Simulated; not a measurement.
# Ge₂PH (triplet): one geometry, many settings

What do other methods and options give for Ge₂PH (triplet) at this geometry, and how long do they take?

Method: the settings change from run to run; program: unnamed code, Gaussian basis.

19 further runs of the same task are left out: 9 that didn't finish, 10 set aside as unsound or not needed.

## 1. What is computed

The geometry is a PBE0/def2-TZVP stationary point (not a proven minimum) of the parent state, kept for this charge and spin. No spin-orbit coupling is included. The filled d shell of Ge may be among the frozen orbitals whatever the setting's name suggests; the logs give the count.

4 atoms, charge 0, spin multiplicity 3.

Atoms are counted from 1 here; the program's logs count them from 0.

Bond lengths: Ge1–P2 2.301 Å, Ge1–Ge3 2.387 Å, P2–Ge3 2.211 Å, Ge3–H4 1.541 Å. Angles: P2–Ge1–Ge3 56.2°, Ge1–P2–Ge3 63.8°, Ge1–Ge3–P2 59.9°, Ge1–Ge3–H4 175.7°, P2–Ge3–H4 115.8°.

## 2. MP2 on UHF/cc-pVDZ

File in.yaml:

```yaml
crystal:
  periodic: [false, false, false]
  atoms:
    - {symbol: Ge, position_ang: [0.000000, -0.305203, 1.231854]}
    - {symbol: P, position_ang: [0.000000, 1.576501, -0.092803]}
    - {symbol: Ge, position_ang: [0.000000, -0.363064, -1.154908]}
    - {symbol: H, position_ang: [0.000000, -0.284974, -2.693505]}
basis:
  gaussian: {orbitals: cc-pVDZ}
magnetization: {spin_polarized: true, initial_magnetization: 2}
correlation: {method: mp2, electrons: outside_noble_gas}
output: {forces: true}
```

Launch:

```bash
$ dft run in.yaml --threads 1 --pin off --events-out ev --progress --plain --max-ram 2393MiB
```

The program printed, shortened:

```text
Functional definition: HF
  name "HF"
  cite "Fock, Z. Phys. 61, 126 (1930) doi:10.1007/BF01340294"
  parent pbe
[...]
892 factors; integrals over basis functions are off by at most 1.1e-3 eV
[...]
mean field -122231.12709612 eV, -4491.9110695486 hartree, gradient 4.9e-6 eV, S^2 2.309828; 16 other end points of the search recorded, 0 dependent functions left out
33 core orbitals not correlated: weight in the atoms' cores, before any rotation towards them, 0.999 or more for the frozen orbitals, at most 0.001 for the correlated occupied ones
reference -122231.12709612 eV, -4491.9110695486 hartree; 8, 6 occupied and 36, 38 virtual orbitals, 892 factors
second order -6.71431070 eV of doubles, -0.00000000 eV of singles
[...]
Total energy: -122237.84140681 eV, -4492.1578159156 hartree
Atom 0 at     0.000000    -0.305203     1.231854 Å, force    -0.000000     0.519581    -0.002095 eV/Å
Atom 1 at     0.000000     1.576501    -0.092803 Å, force     0.000000     1.040834     1.511186 eV/Å
Atom 2 at     0.000000    -0.363064    -1.154908 Å, force    -0.000000    -1.174999    -1.607320 eV/Å
Atom 3 at     0.000000    -0.284974    -2.693505 Å, force     0.000000    -0.385416     0.098230 eV/Å
Dipole moment:    -0.000000    -0.273484     0.177732 e Å
```

Wall time 63 s (1 thread of Arm Neoverse N1, shared host); peak memory 0.26 GiB.

From the report: ⟨S²⟩ of the determinant 2.310 (pure triplet: 2.00).

## 3. MP2 on UHF/STO-3G

Edit in.yaml of step 2 so:

```diff
@@ -8,5 +8,5 @@
 basis:
-  gaussian: {orbitals: cc-pVDZ}
+  gaussian: {orbitals: STO-3G}
 magnetization: {spin_polarized: true, initial_magnetization: 2}
-correlation: {method: mp2, electrons: outside_noble_gas}
-output: {forces: true}
+correlation: {method: mp2, electrons: valence}
+accuracy: high
```

Same command.

The program printed, shortened:

```text
Functional definition: HF
  name "HF"
  cite "Fock, Z. Phys. 61, 126 (1930) doi:10.1007/BF01340294"
  parent pbe
[...]
701 factors; integrals over basis functions are off by at most 3.7e-9 eV
[...]
mean field -120842.60558353 eV, -4440.8838451346 hartree, gradient 2.5e-8 eV, S^2 2.697207; 17 other end points of the search recorded, 0 dependent functions left out
23 core orbitals not correlated: weight in the atoms' cores, before any rotation towards them, 1.000 or more for the frozen orbitals, at most 0.000 for the correlated occupied ones
reference -120842.60558353 eV, -4440.8838451346 hartree; 18, 16 occupied and 5, 7 virtual orbitals, 701 factors
second order -1.97779950 eV of doubles, -0.00000000 eV of singles
Total energy: -120844.58338303 eV, -4440.9565279257 hartree
```

Wall time 18 s (1 thread of Arm Neoverse N1, shared host).

From the report: ⟨S²⟩ of the determinant 2.697 (pure triplet: 2.00). The determinant is far from a pure spin state, so its energy mixes those of several spin states (harmless only where they are near-degenerate, as at dissociation).

## 4. BCCD(T) on ROHF/cc-pVDZ

Edit in.yaml of step 3 so:

```diff
@@ -8,5 +8,6 @@
 basis:
-  gaussian: {orbitals: STO-3G}
-magnetization: {spin_polarized: true, initial_magnetization: 2}
-correlation: {method: mp2, electrons: valence}
-accuracy: high
+  gaussian: {orbitals: cc-pVDZ}
+magnetization: {spin_polarized: false, initial_magnetization: 2}
+correlation: {method: bccd_t, electrons: outside_noble_gas}
+scf: {lower_state_search: off}
+output: {forces: true}
```

Launched as before.

The program printed, shortened:

```text
Functional definition: HF
  name "HF"
  cite "Fock, Z. Phys. 61, 126 (1930) doi:10.1007/BF01340294"
  parent pbe
[...]
892 factors; integrals over basis functions are off by at most 1.1e-3 eV
[...]
mean field -122230.65081998 eV, -4491.8935667233 hartree, gradient 2.1e-6 eV, S^2 2.000000; 1 other end points of the search recorded, 0 dependent functions left out
33 core orbitals not correlated: weight in the atoms' cores, before any rotation towards them, 0.999 or more for the frozen orbitals, at most 0.001 for the correlated occupied ones
reference -122230.65081998 eV, -4491.8935667233 hartree; 8, 6 occupied and 36, 38 virtual orbitals, 892 factors
second order -7.02596257 eV of doubles, -0.11609249 eV of singles
cycle   1  -7.72683012 eV  change   -5.8e-1 eV  update   1.1e-1
[...]
cycle  36  -8.22490838 eV  change    2.4e-7 eV  update   1.7e-7
perturbative correction -0.46074092 eV, -0.0169319166 hartree
[...]
Total energy: -122239.33646928 eV, -4492.2127584478 hartree
Atom 0 at     0.000000    -0.305203     1.231854 Å, force     0.000075     0.000120     0.539441 eV/Å
Atom 1 at     0.000000     1.576501    -0.092803 Å, force    -0.000007     2.092677     1.385044 eV/Å
Atom 2 at     0.000000    -0.363064    -1.154908 Å, force    -0.000181    -1.776949    -1.813030 eV/Å
Atom 3 at     0.000000    -0.284974    -2.693505 Å, force     0.000113    -0.315848    -0.111456 eV/Å
Dipole moment:     0.000165    -0.184674     0.065177 e Å
Checks for a lower state left out: starts, cluster_reference, orbital_swaps, neighbouring_geometries, increment
```

Wall time 43 s (1 thread of Arm Neoverse N1, shared host); peak memory 0.35 GiB.

From the report: correlation -8.6856 eV; largest double amplitude 0.07.

## 5. CCSDT(Q)/B/STO-3G

File in.yaml:

```yaml
crystal:
  periodic: [false, false, false]
  atoms:
    - {symbol: Ge, position_ang: [0.000000, -0.305203, 1.231854]}
    - {symbol: P, position_ang: [0.000000, 1.576501, -0.092803]}
    - {symbol: Ge, position_ang: [0.000000, -0.363064, -1.154908]}
    - {symbol: H, position_ang: [0.000000, -0.284974, -2.693505]}
basis:
  gaussian: {orbitals: STO-3G}
magnetization: {spin_polarized: true, initial_magnetization: 2}
hamiltonian: {xc: {name: r2SCAN}}
correlation: {method: ccsdt_q_b, electrons: outside_noble_gas}
```

Same command.

The program printed, shortened:

```text
Functional definition: r2SCAN
  name "r2SCAN"
  cite "Furness, Kaplan, Ning, Perdew & Sun, J. Phys. Chem. Lett. 11, 8208 (2020) doi:10.1021/acs.jpclett.0c02405"
  cite "Furness, Kaplan, Ning, Perdew & Sun, J. Phys. Chem. Lett. 11, 9248 (2020) doi:10.1021/acs.jpclett.0c03077"
  parent r2scan
[...]
659 factors; integrals over basis functions are off by at most 3.4e-8 eV
[...]
mean field -120932.54114604 eV, -4444.1889160966 hartree, gradient 2.6e-6 eV, S^2 2.109067; 14 other end points of the search recorded, 0 dependent functions left out
33 core orbitals not correlated, not the lowest: weight in the atoms' cores, before any rotation towards them, 0.565 or more for the frozen orbitals, at most 0.471 for the correlated occupied ones
reference -120838.64173205 eV, -4440.7381762798 hartree; 8, 6 occupied and 5, 7 virtual orbitals, 659 factors
second order -2.75080208 eV of doubles, -0.28837938 eV of singles
cycle   1  -3.28087486 eV  change   -2.3e-1 eV  update   9.3e-2
[...]
cycle   9  -3.85862724 eV  change   -8.3e-7 eV  update   1.5e-6
perturbative correction -0.02963064 eV, -0.0010889061 hartree
WARN: the results are in doubt because among natural orbitals the method converges to other amplitudes
Total energy: -120842.52998994 eV, -4440.8810671214 hartree
In doubt: among natural orbitals the method converges to other amplitudes
```

Run time: 1.9 min. Hardware: 1 thread of Arm Neoverse N1, shared host.

From the report: ⟨S²⟩ of the determinant 2.109 (pure triplet: 2.00); correlation -3.8883 eV; T1 0.046; largest double amplitude 0.20. The orbitals are Kohn-Sham ones, so correlation energy and T1 don't compare with those on Hartree-Fock orbitals. Mind the lines of doubt at the end of the log.

## 6. All runs side by side

 † marks a result that the program doubts.

```
                                   level         correlated  functions   energy (eV)     time
                      MP2 on UHF/cc-pVDZ  outside noble gas         77  -122237.8414     63 s
                       MP2 on UHF/STO-3G            valence         46  -120844.5834     18 s
                 BCCD(T) on ROHF/cc-pVDZ  outside noble gas         77  -122239.3365     43 s
CCSDT(Q)/B/STO-3G (on r2SCAN orbitals) †  outside noble gas         46  -120842.5300  1.9 min
```

## 7. Outcome

| quantity | value |
| --- | --- |
| runs | 4 |
| quickest | MP2 on UHF/STO-3G, 18 s |
| slowest | CCSDT(Q)/B/STO-3G (on r2SCAN orbitals) †, 1.9 min |

In words: Total energies in different bases, with other cores or another treatment of relativity can't be set against each other. CCSDT(Q)/B/STO-3G (on r2SCAN orbitals) † took 6 times as long as MP2 on UHF/STO-3G; the jobs differ in more than the method.
